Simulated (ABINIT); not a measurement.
# BiTe (R-3m) in ABINIT: a series of runs, part 2 of 2

ABINIT 10.8.3 (patched build). The steps go on from the part before.

**3. Relaxation of cell and atoms, PBE, target pressure 10 GPa, at which the enthalpy is minimised**

run.abi

```
# Pseudopotentials
pp_dirpath "./"
pseudos "Bi.GGA_PBE-JTH.xml, Te.GGA_PBE-JTH.xml"

# Structure
acell 3*1.0
rprim
     4.5782541706     2.6432562778     6.2687732694
    -4.5782541706     2.6432562778     6.2687732694
     0.0000000000    -5.2865125556     6.2687732694
ntypat 2
znucl 83 52
natom 2
typat 1 2
xred
     0.5000000000     0.5000000000     0.5000000000
     0.0000000000     0.0000000000     0.0000000000
chkprim 0
chksymtnons 0
tolsym 1.0e-6

# Plane-wave basis
ecut 22.0
pawecutdg 44.0
pawxcdev 0

# k points
kptopt 1
ngkpt 7 7 7
nshiftk 1
shiftk 0.0 0.0 0.0

# Exchange and correlation
ixc 11

# Bands and occupations
nband 15
occopt 3
tsmear 0.05 eV

# SCF cycle
nstep 100
tolvrs 1.0e-9

# Output
iomode 3
prtwf 0
prtden 0
prteig 0
prtebands 0
enunit 1

# Relaxation
ionmov 2
ntime 60
tolmxf 5.0e-5
optcell 2
dilatmx 1.08
ecutsm 0.5
strtarget 3*-3.398931e-04 3*0.0
```

Potentials or basis: JTH PAW PBE v2.0.

Launch:

```sh
$ abinit run.abi > log 2>&1
```

run.abo:

```text
.Version 10.8.3 of ABINIT
 Symmetries : space group R-3 m (#166); Bravais hR (rhombohedral)
================================================================================
 Values of the parameters that define the memory need of the present run
     intxc =       0    ionmov =       2      iscf =      17    lmnmax =      18
     lnmax =       6     mgfft =      40  mpssoang =       3    mqgrid =    3001
     natom =       2  nloc_mem =       2    nspden =       1   nspinor =       1
    nsppol =       1      nsym =      12    n1xccc =       1    ntypat =       2
    occopt =       3   xclevel =       2
       mpw =        2853          nfft =       64000          nkpt =          44
 PAW method is used; the additional fine FFT grid is defined by:
   mgfftf=        54    nfftf =    157464
================================================================================
================================================================================

--------------------------------------------------------------------------------
------------- Echo of variables that govern the present computation ------------
--------------------------------------------------------------------------------
 -outvars: echo values of preprocessed input variables --------
            acell      1.0000000000E+00  1.0000000000E+00  1.0000000000E+00 Bohr
              amu      2.08980370E+02  1.27600000E+02
          chkprim           0
      chksymtnons           0
          dilatmx      1.08000000E+00
             ecut      2.20000000E+01 Hartree
           ecutsm      5.00000000E-01 Hartree
           enunit           1
           ionmov           2
              ixc          11
         kptrlatt        7    0    0      0    7    0      0    0    7
          kptrlen      5.74020203E+01
            natom           2
            nband          15
            ngfft          40      40      40
          ngfftdg          54      54      54
             nkpt          44
            nstep         100
             nsym          12
            ntime          60
           ntypat           2
           occopt           3
          optcell           2
        pawecutdg      4.40000000E+01 Hartree
         pawxcdev           0
           prtden           0
        prtebands           0
           prteig           0
            prtwf           0
            rprim      4.5782541706E+00  2.6432562778E+00  6.2687732694E+00
                      -4.5782541706E+00  2.6432562778E+00  6.2687732694E+00
                       0.0000000000E+00 -5.2865125556E+00  6.2687732694E+00
          spgroup         166
        strtarget     -3.39893100E-04 -3.39893100E-04 -3.39893100E-04
                       0.00000000E+00  0.00000000E+00  0.00000000E+00
           tolsym      1.00000000E-06
           tolvrs      1.00000000E-09
           tsmear      1.83746611E-03 Hartree
            typat      1  2
           useylm           1
           xangst      1.0051459183E-16 -7.9709334504E-17  4.9759379284E+00
                       0.0000000000E+00  0.0000000000E+00  0.0000000000E+00
            xcart      1.8994505021E-16 -1.5062881189E-16  9.4031599041E+00
                       0.0000000000E+00  0.0000000000E+00  0.0000000000E+00
             xred      5.0000000000E-01  5.0000000000E-01  5.0000000000E-01
                       0.0000000000E+00  0.0000000000E+00  0.0000000000E+00
            znucl       83.00000   52.00000

================================================================================

 chkinp: Checking input parameters for consistency.

================================================================================
== DATASET  1 ==================================================================

[... 50 lines left out ...]

=== [ionmov= 2] Broyden-Fletcher-Goldfarb-Shanno method (forces)
================================================================================

--- Iteration: ( 1/60) Internal Cycle: (1/1)
--------------------------------------------------------------------------------

---SELF-CONSISTENT-FIELD CONVERGENCE--------------------------------------------
[... 1395 lines left out ...]
 Difference of energy with previous step (new-old):
           Absolute (Ha)= 9.21293E-06
           Relative     = 1.14498E-07

 At Broyd/MD step  14, gradients are converged :
  max grad (force/stress) = 3.2887E-05 < tolmxf= 5.0000E-05 ha/bohr (free atoms)

================================================================================

 ----iterations are completed or convergence reached----

 Mean square residual over all n,k,spin=   18.583E-13; max=  35.499E-11
 reduced coordinates (array xred) for    2 atoms
       0.500000000000      0.500000000000      0.500000000000
       0.000000000000      0.000000000000      0.000000000000
 rms dE/dt=  0.0000E+00; max dE/dt=  0.0000E+00; dE/dt below (all hartree)
    1       0.000000000000      0.000000000000      0.000000000000
    2       0.000000000000      0.000000000000      0.000000000000

 cartesian coordinates (angstrom) at end:
    1      0.00000000000000     0.00000000000000     3.47321040438834
    2      0.00000000000000     0.00000000000000     0.00000000000000

 cartesian forces (hartree/bohr) at end:
    1     -0.00000000000000    -0.00000000000000    -0.00000000000000
    2     -0.00000000000000    -0.00000000000000    -0.00000000000000
 frms,max,avg= 0.0000000E+00 0.0000000E+00   0.000E+00  0.000E+00  0.000E+00 h/b

 cartesian forces (eV/Angstrom) at end:
    1     -0.00000000000000    -0.00000000000000    -0.00000000000000
    2     -0.00000000000000    -0.00000000000000    -0.00000000000000
 frms,max,avg= 0.0000000E+00 0.0000000E+00   0.000E+00  0.000E+00  0.000E+00 e/A
 length scales=  7.115700804886  7.115700804886  7.115700804868 bohr
              =  3.765466702995  3.765466702995  3.765466702986 angstroms
 Fermi (or HOMO) energy (eV) =   1.24299   Average Vxc (eV)= -10.31795
 Eigenvalues (   eV  ) for nkpt=  44  k points:
 kpt#   1, nband= 15, wtk=  0.00292, kpt=  0.0000  0.0000  0.0000 (reduced coord)
 -22.11935  -22.11935  -22.04880  -22.04880  -22.03869  -13.47089   -6.89547   -1.92975
  -1.92975   -0.95875    4.17648    4.17648    5.22088    6.42358    6.42358
 prteigrs : prtvol=0 or 1, do not print more k-points.

--- !EnergyTerms
iteration_state     : {dtset: 1, itime: 14, icycle: 1, }
comment             : Components of total free energy in Hartree
kinetic             :  7.24961178912979E+00
hartree             :  1.98969529656630E+01
xc                  : -6.67600201434689E+00
Ewald energy        : -6.22721417173582E+01
psp_core            :  8.10360782198934E+00
local_psp           : -6.53784124175826E+01
PAW spherical_terms :  1.86127944404036E+01
internal            : -8.04635891321021E+01
'-kT*entropy'       : -2.76197322827147E-04
total_energy        : -8.04638653294249E+01
total_energy_eV     : -2.18953331832358E+03
...

--- !EnergyTermsDC
iteration_state     : {dtset: 1, itime: 14, icycle: 1, }
comment             : '"Double-counting" decomposition of free energy'
band_energy         : -1.00633290736420E+01
Ewald energy        : -6.22721417173582E+01
psp_core            :  8.10360782198934E+00
xc_dc               : -2.06078704936834E+01
PAW spherical_terms :  4.37614829840146E+00
internal            : -8.04635851642929E+01
'-kT*entropy'       : -2.76197322827147E-04
total_energy_dc     : -8.04638613616157E+01
total_energy_dc_eV  : -2.18953321035399E+03
...

--- !EnergyTermsWithPAWCore
iteration_state     : {dtset: 1, itime: 14, icycle: 1, }
comment             : 'Components of total free energy, including PAW core contributions'
Total energy        : -2.83254974689654E+04
Total energy DC     : -2.83254974649976E+04
Total energy (eV)   : -7.70776052237574E+05
Total energy DC (eV): -7.70776052129605E+05
...

 Cartesian components of stress tensor (hartree/bohr^3)
  sigma(1 1)= -3.39862103E-04  sigma(3 2)=  0.00000000E+00
  sigma(2 2)= -3.39862103E-04  sigma(3 1)=  0.00000000E+00
  sigma(3 3)= -3.39564231E-04  sigma(2 1)=  0.00000000E+00

-Cartesian components of stress tensor (GPa)         [Pressure=  9.9962E+00 GPa]
- sigma(1 1)= -9.99908830E+00  sigma(3 2)=  0.00000000E+00
- sigma(2 2)= -9.99908829E+00  sigma(3 1)=  0.00000000E+00
- sigma(3 3)= -9.99032459E+00  sigma(2 1)=  0.00000000E+00

== END DATASET(S) ==============================================================
================================================================================

 -outvars: echo values of variables after computation  --------
            acell      7.1157008049E+00  7.1157008049E+00  7.1157008049E+00 Bohr
           etotal     -8.0463861362E+01
            fcart     -0.0000000000E+00 -0.0000000000E+00 -0.0000000000E+00
                      -0.0000000000E+00 -0.0000000000E+00 -0.0000000000E+00
            rprim      6.8293623813E-01  3.9429342092E-01  6.1492340407E-01
                      -6.8293623813E-01  3.9429342092E-01  6.1492340407E-01
                       0.0000000000E+00 -7.8858684184E-01  6.1492340407E-01
           strten     -3.3986210337E-04 -3.3986210312E-04 -3.3956423108E-04
                       0.0000000000E+00  0.0000000000E+00  0.0000000000E+00
           xangst      9.2250874685E-17  1.6483467343E-16  3.4732104044E+00
                       0.0000000000E+00  0.0000000000E+00  0.0000000000E+00
             xred      5.0000000000E-01  5.0000000000E-01  5.0000000000E-01
                       0.0000000000E+00  0.0000000000E+00  0.0000000000E+00
 Calculation completed.
```

Results:

* Free energy: -2189.5332 eV
* Relaxed volume: 26.52 Å³/atom
* Relaxed cell: a = 3.765 Å, b = 3.765 Å, c = 3.765 Å, α = 86.15°, β = 86.15°, γ = 86.15°
* Space group after relaxing (to 0.05 Å): R-3m (No. 166)
* Energy change on relaxing (the enthalpy is what falls): +235.5 meV/atom
* Ionic steps: 14
* Pressure after relaxing: 10.0 GPa
* Band gap on the k mesh: none (metal or under the smearing width)
* Valence electrons inside the program's atomic spheres: Bi 12.13; Te 3.14

The path:
| step | energy change (eV) | largest force (eV/Å) | pressure (GPa) | volume (Å³) |
| --- | --- | --- | --- | --- |
| 1 | 0.0000 | 0.0000 | 0.09 | 67.45 |
| 2 | 0.0108 | 0.0000 | 1.67 | 65.42 |
| 3 | 0.3405 | 0.0000 | 12.08 | 56.95 |
| 4 | 0.2438 | 0.0000 | 9.77 | 58.35 |
| 5 | 0.2462 | 0.0000 | 9.84 | 58.28 |
| 6 | 0.4222 | 0.0000 | 11.48 | 54.33 |
| 7 | 0.5881 | 0.0000 | 13.39 | 51.46 |
| 8 | 1.0789 | 0.0000 | 22.93 | 48.17 |
| 9 | 0.4891 | 0.0000 | 10.16 | 52.81 |
| 10 | 0.4842 | 0.0000 | 10.15 | 52.86 |
| 11 | 0.4764 | 0.0000 | 10.61 | 53.07 |
| 12 | 0.4684 | 0.0000 | 9.93 | 53.08 |
| 13 | 0.4707 | 0.0000 | 9.98 | 53.05 |
| 14 | 0.4709 | 0.0000 | 10.00 | 53.04 |

Final structure:
```
Bi Te
1.0
     2.57157    1.48470    2.31547
    -2.57157    1.48470    2.31547
     0.00000   -2.96940    2.31547
Bi Te
1 1
Direct
  0.50000 0.50000 0.50000
  0.00000 0.00000 0.00000
```

Levels at points of the mesh, in eV from the Fermi level:
| k point | band 8 | band 9 | band 10 | band 11 | band 12 | band 13 |
| --- | --- | --- | --- | --- | --- | --- |
| (0.00, 0.00, 0.00) | -3.17 | -3.17 | -2.20 | 2.93 | 2.93 | 3.98 |

Caveat: the volume moved by over 15 %; spin-orbit coupling is left out, which moves the levels of the heavy elements.

**4. Relaxation of cell and atoms, PBE, target pressure 20 GPa, at which the enthalpy is minimised**

run.abi: that of step 3 with these lines changed.

```diff
@@ -59,2 +59,2 @@
 ecutsm 0.5
-strtarget 3*-3.398931e-04 3*0.0
+strtarget 3*-6.797862e-04 3*0.0
```

Potentials or basis: JTH PAW PBE v2.0.

Launch:

```sh
$ abinit run.abi > log 2>&1
```

run.abo:

```text
.Version 10.8.3 of ABINIT
 Symmetries : space group R-3 m (#166); Bravais hR (rhombohedral)
================================================================================
 Values of the parameters that define the memory need of the present run
     intxc =       0    ionmov =       2      iscf =      17    lmnmax =      18
     lnmax =       6     mgfft =      40  mpssoang =       3    mqgrid =    3001
     natom =       2  nloc_mem =       2    nspden =       1   nspinor =       1
    nsppol =       1      nsym =      12    n1xccc =       1    ntypat =       2
    occopt =       3   xclevel =       2
       mpw =        2853          nfft =       64000          nkpt =          44
 PAW method is used; the additional fine FFT grid is defined by:
   mgfftf=        54    nfftf =    157464
================================================================================
================================================================================

--------------------------------------------------------------------------------
------------- Echo of variables that govern the present computation ------------
--------------------------------------------------------------------------------
 -outvars: echo values of preprocessed input variables --------
            acell      1.0000000000E+00  1.0000000000E+00  1.0000000000E+00 Bohr
              amu      2.08980370E+02  1.27600000E+02
          chkprim           0
      chksymtnons           0
          dilatmx      1.08000000E+00
             ecut      2.20000000E+01 Hartree
           ecutsm      5.00000000E-01 Hartree
           enunit           1
           ionmov           2
              ixc          11
         kptrlatt        7    0    0      0    7    0      0    0    7
          kptrlen      5.74020203E+01
            natom           2
            nband          15
            ngfft          40      40      40
          ngfftdg          54      54      54
             nkpt          44
            nstep         100
             nsym          12
            ntime          60
           ntypat           2
           occopt           3
          optcell           2
        pawecutdg      4.40000000E+01 Hartree
         pawxcdev           0
           prtden           0
        prtebands           0
           prteig           0
[... 1625 lines left out ...]
 frms,max,avg= 0.0000000E+00 0.0000000E+00   0.000E+00  0.000E+00  0.000E+00 e/A
 length scales=  6.888300817934  6.888300817934  6.888300817915 bohr
              =  3.645131812222  3.645131812222  3.645131812212 angstroms
 Fermi (or HOMO) energy (eV) =   1.84387   Average Vxc (eV)= -10.72773
 Eigenvalues (   eV  ) for nkpt=  44  k points:
 kpt#   1, nband= 15, wtk=  0.00292, kpt=  0.0000  0.0000  0.0000 (reduced coord)
 -21.64788  -21.64788  -21.53878  -21.53878  -21.53878  -13.67610   -6.02872   -1.32489
  -1.32467   -1.32467    4.48152    4.48152    7.44539    7.44539    7.44575
 prteigrs : prtvol=0 or 1, do not print more k-points.

--- !EnergyTerms
iteration_state     : {dtset: 1, itime: 15, icycle: 1, }
comment             : Components of total free energy in Hartree
kinetic             :  7.37545985898484E+00
hartree             :  1.90148890267074E+01
xc                  : -6.73946909432068E+00
Ewald energy        : -6.42308705866336E+01
psp_core            :  8.87497419400523E+00
local_psp           : -6.33553217397694E+01
PAW spherical_terms :  1.86118600343087E+01
internal            : -8.04484783067174E+01
'-kT*entropy'       : -1.74017002458620E-04
total_energy        : -8.04486523237199E+01
total_energy_eV     : -2.18911935134938E+03
...

--- !EnergyTermsDC
iteration_state     : {dtset: 1, itime: 15, icycle: 1, }
comment             : '"Double-counting" decomposition of free energy'
band_energy         : -9.75544656875694E+00
Ewald energy        : -6.42308705866336E+01
psp_core            :  8.87497419400523E+00
xc_dc               : -1.97053355853444E+01
PAW spherical_terms :  4.36819657167268E+00
internal            : -8.04484819750570E+01
'-kT*entropy'       : -1.74017002458620E-04
total_energy_dc     : -8.04486559920595E+01
total_energy_dc_eV  : -2.18911945116998E+03
...

--- !EnergyTermsWithPAWCore
iteration_state     : {dtset: 1, itime: 15, icycle: 1, }
comment             : 'Components of total free energy, including PAW core contributions'
Total energy        : -2.83254822559597E+04
Total energy DC     : -2.83254822596280E+04
Total energy (eV)   : -7.70775638270600E+05
Total energy DC (eV): -7.70775638370420E+05
...

 Cartesian components of stress tensor (hartree/bohr^3)
  sigma(1 1)= -6.79850699E-04  sigma(3 2)=  0.00000000E+00
  sigma(2 2)= -6.79850698E-04  sigma(3 1)=  0.00000000E+00
  sigma(3 3)= -6.79911270E-04  sigma(2 1)=  0.00000000E+00

-Cartesian components of stress tensor (GPa)         [Pressure=  2.0002E+01 GPa]
- sigma(1 1)= -2.00018981E+01  sigma(3 2)=  0.00000000E+00
- sigma(2 2)= -2.00018981E+01  sigma(3 1)=  0.00000000E+00
- sigma(3 3)= -2.00036802E+01  sigma(2 1)=  0.00000000E+00

== END DATASET(S) ==============================================================
================================================================================

 -outvars: echo values of variables after computation  --------
            acell      6.8883008179E+00  6.8883008179E+00  6.8883008179E+00 Bohr
           etotal     -8.0448655992E+01
            fcart     -0.0000000000E+00 -0.0000000000E+00 -0.0000000000E+00
                      -0.0000000000E+00 -0.0000000000E+00 -0.0000000000E+00
            rprim      7.0711133311E-01  4.0825091852E-01  5.7734283586E-01
                      -7.0711133311E-01  4.0825091852E-01  5.7734283586E-01
                       0.0000000000E+00 -8.1650183704E-01  5.7734283586E-01
           strten     -6.7985069857E-04 -6.7985069828E-04 -6.7991127034E-04
                       0.0000000000E+00  0.0000000000E+00  0.0000000000E+00
           xangst      9.1921119008E-17 -6.9786446813E-17  3.1567361063E+00
                       0.0000000000E+00  0.0000000000E+00  0.0000000000E+00
             xred      5.0000000000E-01  5.0000000000E-01  5.0000000000E-01
                       0.0000000000E+00  0.0000000000E+00  0.0000000000E+00
 Calculation completed.
```

Results:

- Free energy: -2189.1195 eV
- Relaxed volume: 24.22 Å³/atom
- Relaxed cell: a = 3.645 Å, b = 3.645 Å, c = 3.645 Å, α = 90.00°, β = 90.00°, γ = 90.00°
- Space group after relaxing (to 0.05 Å): Pm-3m (No. 221)
- Energy change on relaxing (the enthalpy is what falls): +442.3 meV/atom
- Ionic steps: 15
- Pressure after relaxing: 20.0 GPa
- Band gap on the k mesh: none (metal or under the smearing width)
- Valence electrons inside the program's atomic spheres: Bi 12.17; Te 3.18

Step by step:
| step | energy change (eV) | largest force (eV/Å) | pressure (GPa) | volume (Å³) |
| --- | --- | --- | --- | --- |
| 1 | 0.0000 | 0.0000 | 0.09 | 67.45 |
| 2 | 0.0429 | 0.0000 | 3.52 | 63.42 |
| 3 | 1.0949 | 0.0000 | 27.05 | 50.52 |
| 4 | 0.6614 | 0.0000 | 18.86 | 53.53 |
| 5 | 0.7038 | 0.0000 | 19.71 | 53.13 |
| 6 | 0.8587 | 0.0000 | 22.80 | 51.57 |
| 7 | 1.3204 | 0.0000 | 30.47 | 47.34 |
| 8 | 1.8168 | 0.0000 | 39.82 | 43.61 |
| 9 | 1.6681 | 0.0000 | 36.38 | 43.98 |
| 10 | 0.5299 | 0.0000 | 11.10 | 52.24 |
| 11 | 0.9073 | 0.0000 | 20.53 | 48.25 |
| 12 | 0.8942 | 0.0000 | 20.22 | 48.36 |
| 13 | 0.8533 | 0.0000 | 19.27 | 48.69 |
| 14 | 0.8835 | 0.0000 | 19.97 | 48.44 |
| 15 | 0.8847 | 0.0000 | 20.00 | 48.43 |

Final structure:
```
Bi Te
1.0
     2.57751    1.48813    2.10449
    -2.57751    1.48813    2.10449
     0.00000   -2.97626    2.10449
Bi Te
1 1
Direct
  0.50000 0.50000 0.50000
  0.00000 0.00000 0.00000
```

Levels at points of the mesh, in eV from the Fermi level:
```tsv
k point	band 8	band 9	band 10	band 11	band 12	band 13
(0.00, 0.00, 0.00)	-3.17	-3.17	-3.17	2.64	2.64	5.60
```

Caveat: the volume moved by over 15 %; spin-orbit coupling is left out, which moves the levels of the heavy elements.

**5. The runs side by side**

```csv
cell,gap on the mesh (eV),pressure (GPa)
relaxed to 5 GPa,none,5.0
relaxed to 10 GPa,none,10.0
relaxed to 20 GPa,none,20.0
```

Alike in all rows: task relaxation of cell and atoms; level PBE; potentials or basis JTH PAW PBE v2.0; no spin polarisation; k mesh 7 × 7 × 7; cutoff (eV) 599; smearing fermi-dirac 0.05 eV.

Caveats: spin-orbit coupling is left out, which moves the levels of the heavy elements; the volume moved by over 15 % (some runs).

Absolute energies hang on the potentials; compare differences alone.
